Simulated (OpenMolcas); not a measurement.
# Cm⁴⁺ among point charges: CASSCF levels and susceptibility, part 2 of 2

Aim: the splitting of the states of Cm⁴⁺ in the field of 4 point charges, its lowest levels with spin-orbit coupling and its magnetic susceptibility.

OpenMolcas 26.06; ANO-RCC-VDZP, DKH2, active space 6 electrons in 7 orbitals (5f), orbitals: highest spin of each parity. Surroundings: 4 point charges of -1.5 e arranged as a tetrahedron (Td), 3.05 Å from the ion.

### Step 7. State interaction with spin-orbit coupling

File a.inp:

```
&RASSI
NrOfJobIphs=3 7 91 72
1 2 3 4 5 6 7
1 2 3 4 5 6 7 8 9 10 11 12 13 14 15 16 17 18 19 20 21 22 23 24 25 26 27
28 29 30 31 32 33 34 35 36 37 38 39 40 41 42 43 44 45 46 47 48 49 50 51
52 53 54 55 56 57 58 59 60 61 62 63 64 65 66 67 68 69 70 71 72 73 74 75
76 77 78 79 80 81 82 83 84 85 86 87 88 89 90 91
1 2 3 4 5 6 7 8 9 10 11 12 13 14 15 16 17 18 19 20 21 22 23 24 25 26 27
28 29 30 31 32 33 34 35 36 37 38 39 40 41 42 43 44 45 46 47 48 49 50 51
52 53 54 55 56 57 58 59 60 61 62 63 64 65 66 67 68 69 70 71 72
IphNames
JOB001
JOB002
JOB003
EJob
SpinOrbit
DIPRint=1.0
SOCoupling=1000.0
Subsets=2
Property=9
'ANGMOM' 1 'ANGMOM' 2 'ANGMOM' 3 'MLTPL  1' 1 'MLTPL  1' 2 'MLTPL  1' 3
'AMFI' 1 'AMFI' 2 'AMFI' 3
SOProperty=3
'ANGMOM' 1 'ANGMOM' 2 'ANGMOM' 3
```

On the command line:

```console
> OMP_NUM_THREADS=1 MOLCAS_MEM=2252 MOLCAS_PROJECT=a pymolcas a.inp > a.log
```

Standard output:

```text
SPIN-FREE ENERGIES:
  (Shifted by EMIN (a.u.) =     -31192.6707632783)

 SF State       Relative EMIN(au)   Rel lowest level(eV)    D:o, cm**(-1)      L_eff

     1             0.0000000000        0.0000000000              0.0000         3.0
     2             0.0004964604        0.0135093745            108.9605         3.0
     3             0.0004964604        0.0135093745            108.9605         3.0
     4             0.0004964604        0.0135093745            108.9605         3.0
     5             0.0007730207        0.0210349637            169.6584         3.0
     6             0.0007730207        0.0210349637            169.6584         3.0
     7             0.0007730207        0.0210349637            169.6584         3.0
     8             0.0919350601        2.5016804286          20177.4134         2.0
     9             0.0919350601        2.5016804286          20177.4134         2.0
    10             0.0920877116        2.5058342878          20210.9165         2.0
    11             0.0920877116        2.5058342878          20210.9165         2.0
    12             0.0920877116        2.5058342878          20210.9165         2.0
    13             0.1027097825        2.7948755634          22542.1917         8.0
    14             0.1027251852        2.7952946910          22545.5721         8.0
    15             0.1027251852        2.7952946910          22545.5721         8.0
    16             0.1027251852        2.7952946910          22545.5721         8.0
    17             0.1027337687        2.7955282607          22547.4560         8.0
    18             0.1027337687        2.7955282607          22547.4560         8.0
    19             0.1031356190        2.8064631651          22635.6520         8.0
    20             0.1031356190        2.8064631651          22635.6520         8.0
    21             0.1031356190        2.8064631651          22635.6520         8.0
    22             0.1032364624        2.8092072531          22657.7845         8.0
    23             0.1032364624        2.8092072531          22657.7845         8.0
    24             0.1032364624        2.8092072531          22657.7845         8.0
    25             0.1033648098        2.8126997634          22685.9535         8.0
    26             0.1033648098        2.8126997634          22685.9535         8.0
    27             0.1033968353        2.8135712208          22692.9823         8.0
    28             0.1033968353        2.8135712208          22692.9823         8.0
    29             0.1033968353        2.8135712208          22692.9823         8.0
    30             0.1082084513        2.9445019640          23749.0100         4.0
    31             0.1082084513        2.9445019640          23749.0100         4.0
    32             0.1082084513        2.9445019640          23749.0100         4.0
    33             0.1083914268        2.9494809805          23789.1684         4.0
    34             0.1083914268        2.9494809805          23789.1684         4.0
    35             0.1084747162        2.9517474006          23807.4484         4.0
    36             0.1084747162        2.9517474006          23807.4484         4.0
    37             0.1084747162        2.9517474006          23807.4484         4.0
    38             0.1085936133        2.9549827562          23833.5433         4.0
    39             0.1230907852        3.3494709000          27015.3047         5.0
    40             0.1230907852        3.3494709000          27015.3047         5.0
Eigenvalues of complex Hamiltonian:
   -----------------------------------
  (Shifted by EMIN (a.u.) =     -31192.6707632783)

 SO State       Relative EMIN(au)   Rel lowest level(eV)    D:o, cm**(-1)     J-value

     1            -0.0758496388        0.0000000000              0.0000         0.0
     2            -0.0631381291        0.3458977994           2789.8539         1.0
     3            -0.0631381291        0.3458977994           2789.8539         0.7
     4            -0.0631381291        0.3458977994           2789.8539         0.6
     5            -0.0469701923        0.7858497715           6338.3059         1.7
     6            -0.0469701923        0.7858497718           6338.3059         1.7
     7            -0.0469701923        0.7858497716           6338.3059         1.2
     8            -0.0467101182        0.7929267478           6395.3855         2.0
     9            -0.0467101182        0.7929267479           6395.3855         1.1
    10            -0.0327864714        1.1718084808           9451.2728         2.4
    11            -0.0327864714        1.1718084798           9451.2728         2.4
    12            -0.0327864714        1.1718084813           9451.2728         2.4
    13            -0.0326126642        1.1765380137           9489.4190         2.0
    14            -0.0326126642        1.1765380137           9489.4190         3.0
    15            -0.0326126642        1.1765380137           9489.4190         2.0
    16            -0.0324978301        1.1796628110           9514.6222         2.4
    17            -0.0211144174        1.4894212490          12012.9925         3.2
    18            -0.0210741644        1.4905165907          12021.8271         3.4
    19            -0.0210741644        1.4905165904          12021.8270         3.0
    20            -0.0210741643        1.4905165911          12021.8271         3.1
    21            -0.0209951843        1.4926657464          12039.1612         1.6
    22            -0.0209951843        1.4926657464          12039.1612         3.8
    23            -0.0209951843        1.4926657464          12039.1612         3.8
    24            -0.0209111264        1.4949530805          12057.6098         3.0
    25            -0.0209111264        1.4949530805          12057.6098         3.3
    26            -0.0111911878        1.7594460829          14190.8897         3.7
    27            -0.0111911878        1.7594460829          14190.8897         4.7
    28            -0.0111911878        1.7594460829          14190.8897         3.5
    29            -0.0111684143        1.7600657821          14195.8879         3.7
    30            -0.0111684143        1.7600657821          14195.8879         4.6
    31            -0.0111684143        1.7600657821          14195.8879         3.7
    32            -0.0109881751        1.7649703411          14235.4458         4.6
    33            -0.0109881751        1.7649703411          14235.4458         3.3
    34            -0.0109664481        1.7655615619          14240.2144         4.1
    35            -0.0109664481        1.7655615620          14240.2144         3.8
    36            -0.0109664481        1.7655615620          14240.2144         4.1
    37            -0.0041467301        1.9511355414          15736.9694         4.8
    38            -0.0041403596        1.9513088930          15738.3676         4.8
    39            -0.0041403596        1.9513088929          15738.3676         4.8
    40            -0.0041403596        1.9513088928          15738.3676         4.8
    41            -0.0041362766        1.9514199963          15739.2637         4.6
Weights of the five most important spin-orbit-free states for each spin-orbit state.

 SO State  Total energy (au)           Spin-free states, spin, and weights
 -------------------------------------------------------------------------------------------------------
    1        -0.075850       1 3.0  0.0815    2 3.0  0.0798    3 3.0  0.0798    4 3.0  0.0798    7 3.0  0.0789
    2        -0.063138       5 3.0  0.1426    7 3.0  0.1307    2 3.0  0.1231    1 3.0  0.1007    3 3.0  0.0959
    3        -0.063138       4 3.0  0.1393    6 3.0  0.1291    5 3.0  0.1214    1 3.0  0.1007    9 2.0  0.0781
    4        -0.063138       6 3.0  0.1442    3 3.0  0.1215    7 3.0  0.1198    1 3.0  0.1007    2 3.0  0.0929
    5        -0.046970       1 3.0  0.2028    7 3.0  0.1696    4 3.0  0.1649    2 3.0  0.1162    3 3.0  0.1108
    6        -0.046970       4 3.0  0.2054    1 3.0  0.2028    5 3.0  0.1416    2 3.0  0.0972    3 3.0  0.0894
    7        -0.046970       1 3.0  0.2028    3 3.0  0.1918    2 3.0  0.1786    6 3.0  0.1483    5 3.0  0.0613
    8        -0.046710       7 3.0  0.1902    5 3.0  0.1792    3 3.0  0.1788    6 3.0  0.1584    2 3.0  0.0641
    9        -0.046710       6 3.0  0.1935    5 3.0  0.1726    7 3.0  0.1617    4 3.0  0.1435    2 3.0  0.1347
   10        -0.032786       6 3.0  0.1509    1 3.0  0.1507    5 3.0  0.1499    7 3.0  0.1494    3 3.0  0.1450
   11        -0.032786       1 3.0  0.1507    5 3.0  0.1506    6 3.0  0.1498    7 3.0  0.1497    2 3.0  0.1379
   12        -0.032786       7 3.0  0.1510    1 3.0  0.1507    5 3.0  0.1496    6 3.0  0.1495    2 3.0  0.1379
```

These steps took 2.1 min in all on 1 thread, shared host.

States without spin-orbit coupling:

| state | degeneracy | E (cm-1) | free-ion L (%) |
| --- | --- | --- | --- |
| 7A2 | 1 | 0 | F (100) |
| 7T2 | 3 | 109 | F (100) |
| 7T1 | 3 | 170 | F (100) |
| 5E | 2 | 20177 | D (100) |
| 5T2 | 3 | 20211 | D (100) |
| 5A1 | 1 | 22542 | L (100) |
| 5T1 | 3 | 22546 | L (100) |
| 5E | 2 | 22547 | L (100) |
| 5T2 | 3 | 22636 | L (100) |
| 5T1 | 3 | 22658 | L (100) |
| 5E | 2 | 22686 | L (100) |
| 5T2 | 3 | 22693 | L (100) |
| 5T2 | 3 | 23749 | G (100) |
| 5E | 2 | 23789 | G (100) |
| 5T1 | 3 | 23807 | G (100) |
| 5A1 | 1 | 23834 | G (100) |
| 5T1 | 3 | 27015 | H (100) |
| 5E | 2 | 27027 | H (100) |
| 5T2 | 3 | 27106 | H (100) |
| 5T1 | 3 | 27127 | H (100) |
| 5A1 | 1 | 30695 | I (100) |
| 5T1 | 3 | 30699 | I (100) |
| 5T2 | 3 | 30703 | I (100) |
| 5A2 | 1 | 30709 | I (99) |

With spin-orbit coupling:

```json
{"E (cm-1)": "0.0", "Degeneracy": "1", "Label": "A1", "2S+1": "7", "J": "0.00", "abs mJ (%)": "0 (100)"}
{"E (cm-1)": "2790", "Degeneracy": "3", "Label": "T1", "2S+1": "7", "J": "1.00", "abs mJ (%)": "1 (67)"}
{"E (cm-1)": "6338", "Degeneracy": "3", "Label": "T2", "2S+1": "7", "J": "2.00", "abs mJ (%)": "1 (67)"}
{"E (cm-1)": "6395", "Degeneracy": "2", "Label": "E", "2S+1": "7", "J": "2.00", "abs mJ (%)": "2 (50)"}
{"E (cm-1)": "9451", "Degeneracy": "3", "Label": "T2", "2S+1": "7", "J": "3.00", "abs mJ (%)": "1 (42)"}
{"E (cm-1)": "9489", "Degeneracy": "3", "Label": "T1", "2S+1": "7", "J": "3.00", "abs mJ (%)": "3 (42)"}
{"E (cm-1)": "9515", "Degeneracy": "1", "Label": "A2", "2S+1": "7", "J": "3.00", "abs mJ (%)": "2 (100)"}
{"E (cm-1)": "12013", "Degeneracy": "1", "Label": "A1", "2S+1": "7", "J": "4.00", "abs mJ (%)": "0 (58)"}
{"E (cm-1)": "12022", "Degeneracy": "3", "Label": "T2", "2S+1": "7", "J": "4.00", "abs mJ (%)": "3 (58)"}
{"E (cm-1)": "12039", "Degeneracy": "3", "Label": "T1", "2S+1": "7", "J": "4.00", "abs mJ (%)": "1 (58)"}
{"E (cm-1)": "12058", "Degeneracy": "2", "Label": "E", "2S+1": "7", "J": "4.00", "abs mJ (%)": "2 (50)"}
{"E (cm-1)": "14191", "Degeneracy": "3", "Label": "T1", "2S+1": "7", "J": "5.00", "abs mJ (%)": "5 (35)"}
{"E (cm-1)": "14196", "Degeneracy": "3", "Label": "T2", "2S+1": "7", "J": "5.00", "abs mJ (%)": "2 (33)"}
{"E (cm-1)": "14235", "Degeneracy": "2", "Label": "E", "2S+1": "7", "J": "5.00", "abs mJ (%)": "2 (50)"}
{"E (cm-1)": "14240", "Degeneracy": "3", "Label": "T1", "2S+1": "7", "J": "5.00", "abs mJ (%)": "3 (56)"}
{"E (cm-1)": "15737", "Degeneracy": "1", "Label": "A1", "2S+1": "7", "J": "6.00", "abs mJ (%)": "4 (87)"}
{"E (cm-1)": "15738", "Degeneracy": "3", "Label": "T1", "2S+1": "7", "J": "6.00", "abs mJ (%)": "4 (33)"}
{"E (cm-1)": "15739", "Degeneracy": "3", "Label": "T2", "2S+1": "7", "J": "6.00", "abs mJ (%)": "5 (42)"}
{"E (cm-1)": "15762", "Degeneracy": "1", "Label": "A2", "2S+1": "7", "J": "6.00", "abs mJ (%)": "2 (69)"}
{"E (cm-1)": "15766", "Degeneracy": "3", "Label": "T2", "2S+1": "7", "J": "6.00", "abs mJ (%)": "1 (53)"}
{"E (cm-1)": "15769", "Degeneracy": "2", "Label": "E", "2S+1": "7", "J": "6.00", "abs mJ (%)": "0 (44)"}
{"E (cm-1)": "18787", "Degeneracy": "1", "Label": "A1", "2S+1": "7", "J": "0.00", "abs mJ (%)": "0 (100)"}
{"E (cm-1)": "22719", "Degeneracy": "3", "Label": "T1", "2S+1": "5", "J": "1.00", "abs mJ (%)": "1 (67)"}
{"E (cm-1)": "28924", "Degeneracy": "2", "Label": "E", "2S+1": "5", "J": "2.01", "abs mJ (%)": "0 (50)"}
```

The table of states holds 24 of 68 computed; the rest, higher up, is left out.

Powder χT (cm³ K/mol): 0.00 at 2 K, 0.00 at 5 K, 0.01 at 10 K, 0.01 at 20 K, 0.03 at 50 K, 0.06 at 100 K, 0.08 at 150 K, 0.11 at 200 K, 0.14 at 250 K, 0.17 at 300 K.

Orbitals of the lowest block (energies include the constant potential of the surroundings):

| shell | space | energy (hartree) | mean occupation | ⟨r²⟩ (bohr²) |
| --- | --- | --- | --- | --- |
| 1s | inactive | -4726.4054 | 2.000 | 0.000203 |
| 2s | inactive | -907.0873 | 2.000 | 0.00336 |
| 2p | inactive | -750.5140 | 6.000 | 0.00305 |
| 3s | inactive | -236.0010 | 2.000 | 0.0219 |
| 3p | inactive | -192.2145 | 6.000 | 0.0237 |
| 3d | inactive | -153.1757 | 10.000 | 0.0201 |
| 4s | inactive | -63.8366 | 2.000 | 0.101 |
| 4p | inactive | -49.2618 | 6.000 | 0.117 |
| 4d | inactive | -34.2942 | 10.000 | 0.128 |
| 4f | inactive | -19.1461 | 14.000 | 0.125 |
| 5s | inactive | -15.4768 | 2.000 | 0.427 |
| 5p | inactive | -10.7506 | 6.000 | 0.536 |
| 5d | inactive | -5.5303 | 10.000 | 0.737 |
| 5f | RAS2 |  | 6.000 | 1.51 |
| 6s | inactive | -2.8375 | 2.000 | 2.05 |
| 6p | inactive | -1.5287 | 6.000 | 2.88 |

### Step 8. Outcome

What follows sums up all 2 parts.

| quantity | value |
| --- | --- |
| method | CASSCF |
| spin-free ground state | 7A2, 1-fold in its orbital part |
| first state of the same spin within the active space | 7T2 at 109 cm⁻¹ |
| lowest level | 1-fold A1 |
| next level | 2789.9 cm⁻¹ |
| χT at 300 K | 0.17 cm³ K/mol |
| effective moment at 300 K | 1.16 μB |

What this shows: The spin-free ground state (7A2) comes to 100 % from free-ion F terms and keeps the highest spin of the shell. The quintets, triplets, singlets rest on orbitals optimised for another spin in at least one step, which raises them against the optimised states. Not all states of the active space went into the spin-orbit step. High states of lower spin are left out of the spin-orbit mixing, so the order of close 5f levels may be wrong. This is an electrostatic model: the charges have no orbitals.
